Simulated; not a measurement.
# K4HgP2: a trial structure relaxed, part 2 of 2

Aim: relax K4HgP2 from this start, structure reported for this formula (R-3m, No. 166), and see where it ends.

DFT PBE, scalar-relativistic, plane waves, PAW.

## Step 4: Changing settings: mp_grid.shift [0.5, 0.5, 0.5], occupations.width 0.2

File input.yaml:

```yaml
crystal:
  lattice:
    - [2.8477038687, 1.6441225952, 9.1027978537]
    - [-2.8477038687, 1.6441225952, 9.1027978537]
    - [0.0, -3.2882451903, 9.1027978537]
  atoms:
    - { symbol: K, position: [0.3912302295, 0.3912302295, 0.3912302295] }
    - { symbol: K, position: [0.6087697705, 0.6087697705, 0.6087697705] }
    - { symbol: K, position: [0.2071138644, 0.2071138644, 0.2071138644] }
    - { symbol: K, position: [0.7928861356, 0.7928861356, 0.7928861356] }
    - { symbol: Hg, position: [0.0, 0.0, 0.0] }
    - { symbol: P, position: [0.088435735, 0.088435735, 0.088435735] }
    - { symbol: P, position: [0.911564265, 0.911564265, 0.911564265] }
basis:
  ecutwfc: 420
kpoints:
  mp_grid: { grid: [6, 6, 6], shift: [0.5, 0.5, 0.5] }
hamiltonian:
  xc: pbe
scf:
  occupations: { method: gaussian, width: 0.2 }
output:
  forces: true
  eigenvalues: true
  stress: true
```

Command:

```sh
$ dft run input.yaml --threads 1 --pin off --max-ram 2560MiB --backend cpu --events-out ev --progress --plain --runs-dir out
```

The program printed:

```text
Warning: RAYON_NUM_THREADS=1 ignored (pool sized by the plan → 1); use --threads N
basis.fft_grid_basis auto: the FFT boxes are laid along the combinations [[1, 0, -1], [0, 1, -1], [0, 0, 1]] of the cell's own vectors, 5.695, 5.695 and 9.679 Å long. The dense box has 40×40×72 points. Along the cell's own vectors, as sized, it would have 72×72×72, 3.24 times as many. Of the 12 symmetry operations that the crystal satisfies within crystal.symmetry.tolerance (time reversal apart; of a slab, those that keep its plane) the dense box along the cell's own vectors carries 12, and the one as laid loses 8 of those. basis.fft_grid_basis: typed keeps the cell's own vectors: state it where this run's energies or levels are differenced outside the engine with another run's, or held beside a run that keeps those vectors.
Engine: dft, aarch64-unknown-linux-gnu
Pseudopotentials: kind: paw
Pseudopotential: K, paw, valence charge 9, recommended cutoff 420 eV (normal), K.paw
Pseudopotential: Hg, paw, valence charge 20, recommended cutoff 420 eV (normal), Hg.paw
Pseudopotential: P, paw, valence charge 5, recommended cutoff 420 eV (normal), P.paw
Functional definition: PBE
  parameter kappa = 0.804
  parameter beta = 0.06672455060314922
  exchange = pbe_x(kappa = kappa, mu = beta*pi^2/3)
  correlation = pbe_c(beta = beta)
Crystal: 7 atoms, lattice volume = 255.714 Å³
Basis set: ecut = 420 eV, 5029 PW (Γ), FFT grids on a1−a3, a2−a3, a3, exchange–correlation on 80×80×144 points (8 copies of the dense FFT grid, shifted against one another)
Bands: 40, of which v1, the nominal top of the filled ones, is band 33 counted from 1 (32 counted from 0)
Symmetry: 12 space group operations
Space group: R-3m (ITA 166), of the structure as read, at distance tolerance 6.3e-5 Å
k-points: 28 of 216
Non-local potential: K, projectors of the file, l = 0: 3, l = 1: 2, l = 2: 2
Non-local potential: Hg, projectors of the file, l = 0: 3, l = 1: 2, l = 2: 2, l = 3: 1
Non-local potential: P, projectors of the file, l = 0: 2, l = 1: 2, l = 2: 2
PAW form: soft (Blöchl's): semilocal exchange-correlation on the pseudo side does not see the compensation charge
PAW one-centre angular grid: K, 110 points (default); XC on 64 Gauss nodes
PAW one-centre angular grid: Hg, 590 points (default); XC on 64 Gauss nodes
PAW one-centre angular grid: P, 110 points (default); XC on 64 Gauss nodes
Initial density: superposition of atomic densities (neutral atoms: chi_scale 0, normalization atom), corrected by the library's trained network
Initial wavefunctions: pseudopotential atomic-orbital guess
Functional: x = pbe(κ = 0.804, μ = 0.2195149727645171), c = pbe(β = 0.06672455060314922)
SCF iter   1: F=—  HF=-21478.711034 eV  |F-HF|=—  |Δ(HF+E_count)|=         —  Δρ=1.09e-3  dr2=7.15e-3  ethr=1.77e-3  ⟨swp⟩=9.5  Hψ=5221  notcnv=0
preconditioner: auto → Resta (q_TF=auto, 2.177 Å⁻¹)  ε∞=2.8  [insulator: Δε(μ)=0.968 eV  Ē_g=12.214 eV  σ=0.200 eV  W_gap=1.00  n_scr=36 (ndim 8)  ℏωp=16.4 eV  f_vac=0.139  D(μ)=0.00/eV (n_scr^D=0)  ε∞_Penn≈2.8]
SCF iter   2: F=—  HF=-21478.710675 eV  |F-HF|=—  |Δ(HF+E_count)|=   3.59e-4  Δρ=5.10e-4  dr2=1.77e-3  ethr=1.08e-5  ⟨swp⟩=3.2  Hψ=2078  notcnv=0  defer=2
SCF iter   3: F=—  HF=-21478.710636 eV  |F-HF|=—  |Δ(HF+E_count)|=   3.89e-5  Δρ=2.23e-4  dr2=2.99e-4  ethr=2.68e-6  ⟨swp⟩=2.0  Hψ=1379  notcnv=0  defer=1
automatic band count: iteration 3 solves 39 bands in place of 40: the levels show a gap, and the empty bands left out lie too high to hold charge; the band table lists the bands solved (type scf.n_extra_bands for more)
SCF iter   4: F=—  HF=-21478.710658 eV  |F-HF|=—  |Δ(HF+E_count)|=   2.15e-5  Δρ=1.04e-4  dr2=4.83e-5  ethr=4.52e-7  ⟨swp⟩=2.0  Hψ=1234  notcnv=0  defer=1
SCF iter   5: F=—  HF=-21478.710882 eV  |F-HF|=—  |Δ(HF+E_count)|=   2.25e-4  Δρ=3.03e-5  dr2=7.85e-6  ethr=7.31e-8  ⟨swp⟩=2.2  Hψ=1545  notcnv=0  defer=1
SCF iter   6: F=—  HF=-21478.710886 eV  |F-HF|=—  |Δ(HF+E_count)|=   3.28e-6  Δρ=1.29e-5  dr2=8.17e-7  ethr=1.19e-8  ⟨swp⟩=2.1  Hψ=1375  notcnv=0  defer=1
SCF iter   7: F=-21478.710887 eV  HF=-21478.710887 eV  |F-HF|=1.07e-7  |Δ(HF+E_count)|=   1.41e-6  Δρ=4.10e-6  dr2=8.36e-8  ethr=1.52e-10  ⟨swp⟩=9.2  Hψ=5612  notcnv=0
SCF 1 converged in 7 iterations: F = -21478.710887 eV  dr2 = 8.36e-8
SCF converged after 7 iterations
Free energy (F): -21478.710887 eV
Harris-Foulkes:  -21478.710887 eV  (|F-HF|=1.07e-7)
Internal energy: -21478.710870 eV  (E = F + TS)
E sigma→0 (E₀):  -21478.710879 eV
Entropy (-TS):   -0.000017 eV (-0.002 meV/atom)
Fermi energy:    4.615480 eV
--- Per-component energies (eV) ---
  E_band       = -1039.034667
  E_kinetic    = 1757.168583
  E_local      = -7163.850850  (includes V_loc(G=0)·N_el)
  E_nonlocal   = 188.486623
  E_hartree    = 2896.105239
  E_xc         = -883.679206
  E_vxc        = -1042.763796  (∫ρ·V_xc dr)
  E_paw        = -14209.124883  (= ΣΔE_a)
  E_vpaw       = -570.292301  (= ΣTr[D̂ρ^β])
  E_aug_tail   = 0.000914  (compensation charges beyond the density's cutoff)
  E_ewald      = -4063.817290
  E_smearing   = -0.000017  (= −TS)
  E_closure    = 0.000000  (closes the sum)
  Σ components = -21478.710887   (vs F -21478.710887, Δ=0.00e0)
--- Forces (eV/Å), atoms counted from 1 ---
  atom   1  K      0.00000000    -0.00000000    -0.00008347
  atom   2  K      0.00000000     0.00000000     0.00008347
  atom   3  K      0.00000000     0.00000000     0.00536615
  atom   4  K      0.00000000    -0.00000000    -0.00536615
  atom   5  Hg     0.00000000     0.00000000    -0.00000000
  atom   6  P      0.00000000     0.00000000     0.00236004
  atom   7  P      0.00000000    -0.00000000    -0.00236004
  max |Σ_I F_I| component: 4.63e-18 eV/Å
--- Stress (GPa, compression-positive) ---
        0.043061       0.000000       0.000000
        0.000000       0.043061      -0.000000
        0.000000      -0.000000       0.015115
  P = ⅓ Tr σ = 0.0337 GPa (0.337 kbar)
--- Band table (eV; the first three rows and the last of 28) ---
  k-point 0: bands = ["-110.8173", "-59.2982", "-59.2139", "-59.2139", "-26.5216", "-26.5181", "-26.3925", "-26.3743", "-10.1298", "-10.1008", "-10.0334", "-10.0334", "-10.0099", "-10.0099", "-9.9390", "-9.8989", "-9.8989", "-9.8809", "-9.8325", "-9.8325", "-5.5461", "-4.2309", "-2.7450", "-2.7450", "-2.5524", "-2.5524", "-2.3534", "0.2072", "2.9553", "3.3264", "3.3264", "3.9892", "3.9892", "5.0599", "7.0696", "7.0874", "7.0874", "7.5805", "7.9395"]
  k-point 1: bands = ["-110.8173", "-59.2982", "-59.2139", "-59.2139", "-26.5209", "-26.5180", "-26.3919", "-26.3757", "-10.1315", "-10.1084", "-10.0380", "-10.0352", "-10.0245", "-10.0207", "-9.9298", "-9.9152", "-9.8930", "-9.8573", "-9.8344", "-9.8283", "-5.5242", "-4.2205", "-2.7479", "-2.7438", "-2.5535", "-2.5497", "-2.3204", "0.2499", "2.8945", "3.1229", "3.3544", "3.8363", "3.9919", "5.5472", "6.3709", "7.0730", "7.4755", "7.7264", "7.8691"]
  k-point 2: bands = ["-110.8173", "-59.2982", "-59.2139", "-59.2139", "-26.5194", "-26.5176", "-26.3899", "-26.3792", "-10.1377", "-10.1220", "-10.0542", "-10.0430", "-10.0384", "-10.0344", "-9.9402", "-9.9040", "-9.8847", "-9.8505", "-9.8195", "-9.8191", "-5.4865", "-4.1878", "-2.7540", "-2.7416", "-2.5563", "-2.5443", "-2.2602", "0.3281", "2.6968", "3.0144", "3.4030", "3.5957", "4.0134", "5.7957", "6.2564", "6.9558", "7.1127", "7.6675", "7.9879"]
  k-point 27: bands = ["-110.8173", "-59.2982", "-59.2139", "-59.2139", "-26.5207", "-26.5182", "-26.3919", "-26.3757", "-10.1338", "-10.1034", "-10.0405", "-10.0353", "-10.0213", "-10.0208", "-9.9335", "-9.9190", "-9.8924", "-9.8554", "-9.8328", "-9.8287", "-5.4993", "-4.2769", "-2.7480", "-2.7440", "-2.5535", "-2.5497", "-2.2819", "0.3125", "2.6551", "3.1523", "3.3767", "3.7857", "3.9683", "6.2154", "6.4592", "7.0039", "7.1478", "7.4504", "7.4955"]
```

Run time: 14 s. Hardware: 1 thread of Arm Neoverse V2, shared host; peak memory 0.55 GiB.

```csv
run,ending,energy change,pressure (GPa),gap (eV),force (eV/Å),cycles,time
step 3,converged,0,0.0,0.94,0.01,-,73 s
variant,converged,0.0 meV/atom (σ→0),0.0,1.00,0.01,7,14 s
```

Changing the k-point mesh and smearing moves the energy by 0.0 meV/atom (σ→0 values), and the gap on the mesh goes from 0.94 to 1.00 eV. More than one kind of setting changed, and this run alone doesn't tell their shares apart. A gap read on a mesh depends on which points the mesh holds, and a coarse mesh shifts the density too.

## Step 5: Results

The summary covers parts 1 to 2. Changes of volume or cell count from the first structure of part 1.

Formation energies count from the elements, computed with the same settings in runs not shown here.

| quantity | value |
| --- | --- |
| cell (conventional) | a = 5.695 Å, b = 5.695 Å, c = 27.308 Å, α = 90.00°, β = 90.00°, γ = 120.00° |
| space group | R-3m (No. 166) |
| volume | 36.53 Å³/atom |
| gap on the mesh | 0.94 eV |
| formation energy from the elements | -0.398 eV/atom |

**Reading.** The space group stayed R-3m, and from the first guess the volume went from 35.78 to 36.53 Å³/atom. With -0.40 eV/atom it lies under the elements, which doesn't yet make it stable against other compounds of them. Spin-orbit coupling is left out, which matters for the bands of Hg.

The gaps are Kohn-Sham values of a semilocal functional, not quasiparticle or optical gaps. Such gaps usually fall short of the measured ones; spin-orbit coupling, left out here, narrows gaps with Hg, so the two errors partly cancel.
